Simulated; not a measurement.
# N: single points about a listed cell, part 2 of 2

Aim: see how energy, forces, stress and gap of N answer to moves of single atoms, random distortions, further strains and shifts, swapped elements, other functionals. Nothing is relaxed unless a step says so.

DFT PBE, scalar-relativistic, plane waves, PAW. The steps go on from the part before.

## 6. Another functional, on a distorted cell: r2SCAN

The change: strain xx, yy, zz, yz, xz, xy = -3.1, -3.1, -3.1, +0.0, +0.0, +0.0 %.

File input.yaml:

```yaml
crystal:
  lattice:
    - [3.9594572393, 0.0, 0.0]
    - [0.0, 3.9594572393, 0.0]
    - [0.0, 0.0, 5.1828094367]
  atoms:
    - { symbol: "N", position: [0.9042752, 0.9042752, 0.0] }
    - { symbol: "N", position: [0.5957248, 0.4042752, 0.5] }
    - { symbol: "N", position: [0.0957248, 0.0957248, 0.0] }
    - { symbol: "N", position: [0.4042752, 0.5957248, 0.5] }
basis:
  ecutwfc: 500
kpoints:
  mp_grid: { grid: [6, 6, 4] }
hamiltonian:
  xc: r2scan
scf:
  occupations: { method: gaussian, width: 0.02 }
output:
  forces: true
  stress: true
  eigenvalues: true
```

Run with:

```
$ dft run input.yaml --threads 1 --pin off --max-ram 1331MiB --backend cpu --events-out ev --progress --plain --runs-dir out
```

The log of the run, shortened:

```text
Warning: RAYON_NUM_THREADS=1 ignored (pool sized by the plan → 1); use --threads N
[...]
Pseudopotentials: kind: paw
Pseudopotential: N, paw, valence charge 5, recommended cutoff 500 eV (meta_gga), N.paw
Functional definition: r2SCAN
[...]
Crystal: 4 atoms, lattice volume = 81.252 Å³
Basis set: ecut = 500 eV, 2043 PW (Γ), exchange–correlation on 120×120×160 points (64 copies of the dense FFT grid, shifted against one another)
Bands: 14, of which v1, the nominal top of the filled ones, is band 10 counted from 1 (9 counted from 0)
Symmetry: 16 space group operations
Space group: P42/mnm (ITA 136), of the structure as read, at distance tolerance 4.3e-5 Å
k-points: 30 of 144
[...]
SCF iter   1: F=—  HF=-1539.178231 eV  |F-HF|=—  |Δ(HF+E_count)|=         —  Δρ=7.67e-3  dr2=2.46e-2  dr2_τ=1.04e0  ethr=1.77e-3  ⟨swp⟩=6.0  Hψ=2374  notcnv=0
[...]
SCF iter   6: F=-1539.226605 eV  HF=-1539.226605 eV  |F-HF|=1.62e-10  |Δ(HF+E_count)|=   1.07e-8  Δρ=1.81e-6  dr2=1.08e-9  dr2_τ=2.24e-10  ethr=1.66e-10  ⟨swp⟩=2.8  Hψ=1620  notcnv=0
[...]
SCF converged after 6 iterations
Free energy (F): -1539.226605 eV
[...]
E sigma→0 (E₀):  -1539.226605 eV
Fermi energy:    -1.708239 eV
[...]
--- Forces (eV/Å), atoms counted from 1 ---
  atom   1  N     -2.39265223    -2.39265223    -0.00000000
  atom   2  N      2.39265223    -2.39265223     0.00000000
  atom   3  N      2.39265223     2.39265223     0.00000000
  atom   4  N     -2.39265223     2.39265223    -0.00000000
[...]
--- Stress (GPa, compression-positive) ---
        7.537643      -0.000000      -0.000000
       -0.000000       7.537643      -0.000000
       -0.000000      -0.000000       0.333651
  P = ⅓ Tr σ = 5.1363 GPa (51.363 kbar)
--- Band table (eV; the first three rows and the last of 30) ---
  k-point 0: bands = ["-25.2489", "-25.1661", "-9.0379", "-9.0379", "-7.8007", "-7.1136", "-7.1136", "-7.0043", "-6.7730", "-5.8421", "2.1850", "3.2767", "3.7160", "3.7160"]
[...]
```

Run time: 8.8 s. Hardware: 1 thread of an x86-64 CPU, shared host; peak memory 0.5 GiB.

## 7. A single atom displaced

The change: atom 3 (N) moved by 0.04 Å.

File input.yaml:

```yaml
crystal:
  lattice:
    - [4.08406197, 0.0, 0.0]
    - [0.0, 4.08406197, 0.0]
    - [0.0, 0.0, 5.34591325]
  atoms:
    - { symbol: "N", position: [0.9042752, 0.9042752, 0.0] }
    - { symbol: "N", position: [0.5957248, 0.4042752, 0.5] }
    - { symbol: "N", position: [0.0957248, 0.106743242, 0.0] }
    - { symbol: "N", position: [0.4042752, 0.5957248, 0.5] }
basis:
  ecutwfc: 420
kpoints:
  mp_grid: { grid: [6, 6, 4] }
hamiltonian:
  xc: pbe
scf:
  occupations: { method: gaussian, width: 0.02 }
output:
  forces: true
  stress: true
  eigenvalues: true
```

Run with:

```
$ dft run input.yaml --threads 1 --pin off --max-ram 1331MiB --backend cpu --events-out ev --progress --plain --runs-dir out
```

The log of the run, shortened:

```text
Warning: RAYON_NUM_THREADS=1 ignored (pool sized by the plan → 1); use --threads N
[...]
[... 3 set-up lines as earlier in the session ...]
[...]
Crystal: 4 atoms, lattice volume = 89.167 Å³
Basis set: ecut = 420 eV, 1753 PW (Γ), exchange–correlation on 60×60×72 points (8 copies of the dense FFT grid, shifted against one another)
Bands: 14, of which v1, the nominal top of the filled ones, is band 10 counted from 1 (9 counted from 0)
Symmetry: 2 space group operations
Space group: Pm (ITA 6), of the structure as read, at distance tolerance 4.5e-5 Å
k-points: 60 of 144 (time reversal used)
[...]
SCF iter   1: F=—  HF=-1535.970851 eV  |F-HF|=—  |Δ(HF+E_count)|=         —  Δρ=3.95e-3  dr2=1.42e-2  ethr=1.77e-3  ⟨swp⟩=5.2  Hψ=4616  notcnv=0
[...]
SCF iter   7: F=-1535.982332 eV  HF=-1535.982332 eV  |F-HF|=8.08e-9  |Δ(HF+E_count)|=   1.57e-8  Δρ=7.03e-6  dr2=2.71e-8  ethr=5.00e-10  ⟨swp⟩=4.0  Hψ=2820  notcnv=0
[...]
SCF converged after 7 iterations
Free energy (F): -1535.982332 eV
[...]
E sigma→0 (E₀):  -1535.982332 eV
Fermi energy:    -2.103639 eV
[...]
--- Forces (eV/Å), atoms counted from 1 ---
  atom   1  N      3.09866891     3.28611871     0.00000000
  atom   2  N     -0.40899137     0.40911789     0.00000000
  atom   3  N     -3.09863360    -3.28904720     0.00000000
  atom   4  N      0.40903169    -0.40619133     0.00000000
[...]
--- Stress (GPa, compression-positive) ---
       -4.362940      -4.039757       0.000000
       -4.039758      -4.860230       0.000000
        0.000000       0.000000       0.583582
  P = ⅓ Tr σ = -2.8799 GPa (-28.799 kbar)
--- Band table (eV; the first three rows and the last of 60) ---
  k-point 0: bands = ["-23.6004", "-23.1251", "-9.0995", "-8.8683", "-7.3221", "-6.8390", "-6.5887", "-6.5769", "-6.4455", "-5.6716", "1.2480", "2.1715", "2.3095", "2.6941"]
[...]
```

It took 9.9 s on 1 thread of an x86-64 CPU, shared host; peak memory 0.38 GiB.

Sizes of the forces (eV/Å): N1 4.52, N2 0.58, N3 4.52, N4 0.58.

## 8. One element swapped, cell strained: N → As, first probe

Against the listed cell: As takes all sites of N, and lengths are scaled by 1.406 as a first guess of the size; strain xx, yy, zz, yz, xz, xy = -3.0, -3.0, -3.0, +0.0, +0.0, +0.0 %.

File input.yaml:

```yaml
crystal:
  lattice:
    - [5.5711154111, 0.0, 0.0]
    - [0.0, 5.5711154111, 0.0]
    - [0.0, 0.0, 7.2924211023]
  atoms:
    - { symbol: As, position: [0.9042752, 0.9042752, 0.0] }
    - { symbol: As, position: [0.5957248, 0.4042752, 0.5] }
    - { symbol: As, position: [0.0957248, 0.0957248, 0.0] }
    - { symbol: As, position: [0.4042752, 0.5957248, 0.5] }
basis:
  ecutwfc: 420
kpoints:
  mp_grid: { grid: [4, 4, 4] }
hamiltonian:
  xc: pbe
scf:
  occupations: { method: gaussian, width: 0.1 }
output:
  forces: true
  stress: true
  eigenvalues: true
```

Run with:

```
$ dft run input.yaml --threads 1 --pin off --max-ram 1331MiB --backend cpu --events-out ev --progress --plain --runs-dir out
```

The log of the run, shortened:

```text
Warning: RAYON_NUM_THREADS=1 ignored (pool sized by the plan → 1); use --threads N
[...]
[... 1 set-up line as earlier in the session ...]
Pseudopotential: As, paw, valence charge 15, recommended cutoff 420 eV (normal), As.paw
[... 1 set-up line as earlier in the session ...]
[...]
Crystal: 4 atoms, lattice volume = 226.337 Å³
Basis set: ecut = 420 eV, 4421 PW (Γ), exchange–correlation on 80×80×100 points (8 copies of the dense FFT grid, shifted against one another)
Bands: 36, of which v1, the nominal top of the filled ones, is band 30 counted from 1 (29 counted from 0)
[... 1 set-up line as earlier in the session ...]
Space group: P42/mnm (ITA 136), of the structure as read, at distance tolerance 6.1e-5 Å
k-points: 18 of 64
[...]
SCF iter   1: F=—  HF=-19397.264722 eV  |F-HF|=—  |Δ(HF+E_count)|=         —  Δρ=1.17e-2  dr2=2.29e-1  ethr=1.77e-3  ⟨swp⟩=6.3  Hψ=2951  notcnv=0
[...]
SCF iter   8: F=-19397.216440 eV  HF=-19397.216440 eV  |F-HF|=5.78e-10  |Δ(HF+E_count)|=   1.76e-8  Δρ=4.05e-7  dr2=7.37e-10  ethr=1.67e-10  ⟨swp⟩=10.7  Hψ=3310  notcnv=0
[...]
SCF converged after 8 iterations
Free energy (F): -19397.216440 eV
[...]
E sigma→0 (E₀):  -19397.216440 eV
Fermi energy:    1.141012 eV
[...]
--- Forces (eV/Å), atoms counted from 1 ---
  atom   1  As   -43.38864250   -43.38864250    -0.00000000
  atom   2  As    43.38864250   -43.38864250     0.00000000
  atom   3  As    43.38864250    43.38864250     0.00000000
  atom   4  As   -43.38864250    43.38864250    -0.00000000
[...]
--- Stress (GPa, compression-positive) ---
       65.496239      -0.000000      -0.000000
       -0.000000      65.496239      -0.000000
       -0.000000      -0.000000       0.017883
  P = ⅓ Tr σ = 43.6701 GPa (436.701 kbar)
--- Band table (eV; the first three rows and the last of 18) ---
[...]
```

Run time: 17 s. Hardware: 1 thread of an x86-64 CPU, shared host; peak memory 0.47 GiB.

## 9. One element swapped, cell strained: N → As

input.yaml: that of step 8 with these lines changed.

```diff
@@ -17,3 +17,3 @@
 scf:
-  occupations: { method: gaussian, width: 0.1 }
+  occupations: { method: gaussian, width: 0.02 }
 output:
```

Run with:

```
$ dft run input.yaml --threads 1 --pin off --max-ram 1331MiB --backend cpu --events-out ev --progress --plain --runs-dir out
```

The log of the run, shortened:

```text
Warning: RAYON_NUM_THREADS=1 ignored (pool sized by the plan → 1); use --threads N
[...]
[... 3 set-up lines as earlier in the session ...]
[...]
Crystal: 4 atoms, lattice volume = 226.337 Å³
Basis set: ecut = 420 eV, 4421 PW (Γ), exchange–correlation on 80×80×100 points (8 copies of the dense FFT grid, shifted against one another)
Bands: 36, of which v1, the nominal top of the filled ones, is band 30 counted from 1 (29 counted from 0)
[... 2 set-up lines as earlier in the session ...]
k-points: 18 of 64
[...]
SCF iter   1: F=—  HF=-19397.264603 eV  |F-HF|=—  |Δ(HF+E_count)|=         —  Δρ=1.17e-2  dr2=2.28e-1  ethr=1.77e-3  ⟨swp⟩=6.2  Hψ=3043  notcnv=0
[...]
SCF iter   8: F=-19397.216440 eV  HF=-19397.216440 eV  |F-HF|=5.97e-10  |Δ(HF+E_count)|=   1.82e-8  Δρ=4.28e-7  dr2=7.28e-10  ethr=1.67e-10  ⟨swp⟩=10.7  Hψ=3255  notcnv=0
[...]
SCF converged after 8 iterations
Free energy (F): -19397.216440 eV
[...]
E sigma→0 (E₀):  -19397.216440 eV
Fermi energy:    1.139813 eV
[...]
--- Forces (eV/Å), atoms counted from 1 ---
  atom   1  As   -43.38864199   -43.38864199    -0.00000000
  atom   2  As    43.38864199   -43.38864199     0.00000000
  atom   3  As    43.38864199    43.38864199     0.00000000
  atom   4  As   -43.38864199    43.38864199    -0.00000000
[...]
--- Stress (GPa, compression-positive) ---
       65.496238      -0.000000      -0.000000
       -0.000000      65.496238      -0.000000
       -0.000000      -0.000000       0.017881
  P = ⅓ Tr σ = 43.6701 GPa (436.701 kbar)
--- Band table (eV; the first three rows and the last of 18) ---
[...]
```

It took 16 s on 1 thread of an x86-64 CPU, shared host; peak memory 0.47 GiB.

## 10. Results

This closing draws on all 2 parts.

| step | case | energy (meV/atom) | pressure (GPa) | largest force (eV/Å) | gap on the mesh (eV) |
| --- | --- | --- | --- | --- | --- |
| 2 | a distortion of lower symmetry | +0.0 | 3.3 | 2.19 | 7.27 |
| 3 | a random distortion, cell strained | +309.4 | -8.2 | 13.05 | 5.66 |
| 4 | one atom moved | +546.8 | -11.5 | 14.83 | 4.95 |
| 5 | a random distortion, cell strained | +203.6 | -5.9 | 11.56 | 6.14 |
| 6 | another functional, on a distorted cell: r2SCAN | n/a | 5.1 | 3.38 | 7.79 |
| 7 | a single atom displaced | +13.7 | -2.9 | 4.52 | 6.70 |
| 9 | one element swapped, cell strained: N → As | n/a | 43.7 | 61.36 | 2.79 |

Energies are counted from step 2, with the smearing taken to zero. Other atoms or functionals have another zero of energy (n/a). 

Among the distorted cells of the listed formula and level the largest force, 14.83 eV/Å, comes in step 4, shared by 2 atoms. Among the distorted cells of the listed formula and level the gap runs from 4.95 eV to 7.27 eV. Where forces pass 15 eV/Å atoms stand far too close, the PAW spheres overlap strongly and those numbers are rough.

The gaps are Kohn-Sham values of a semilocal functional, not quasiparticle or optical gaps. Such gaps usually fall short of the measured ones.
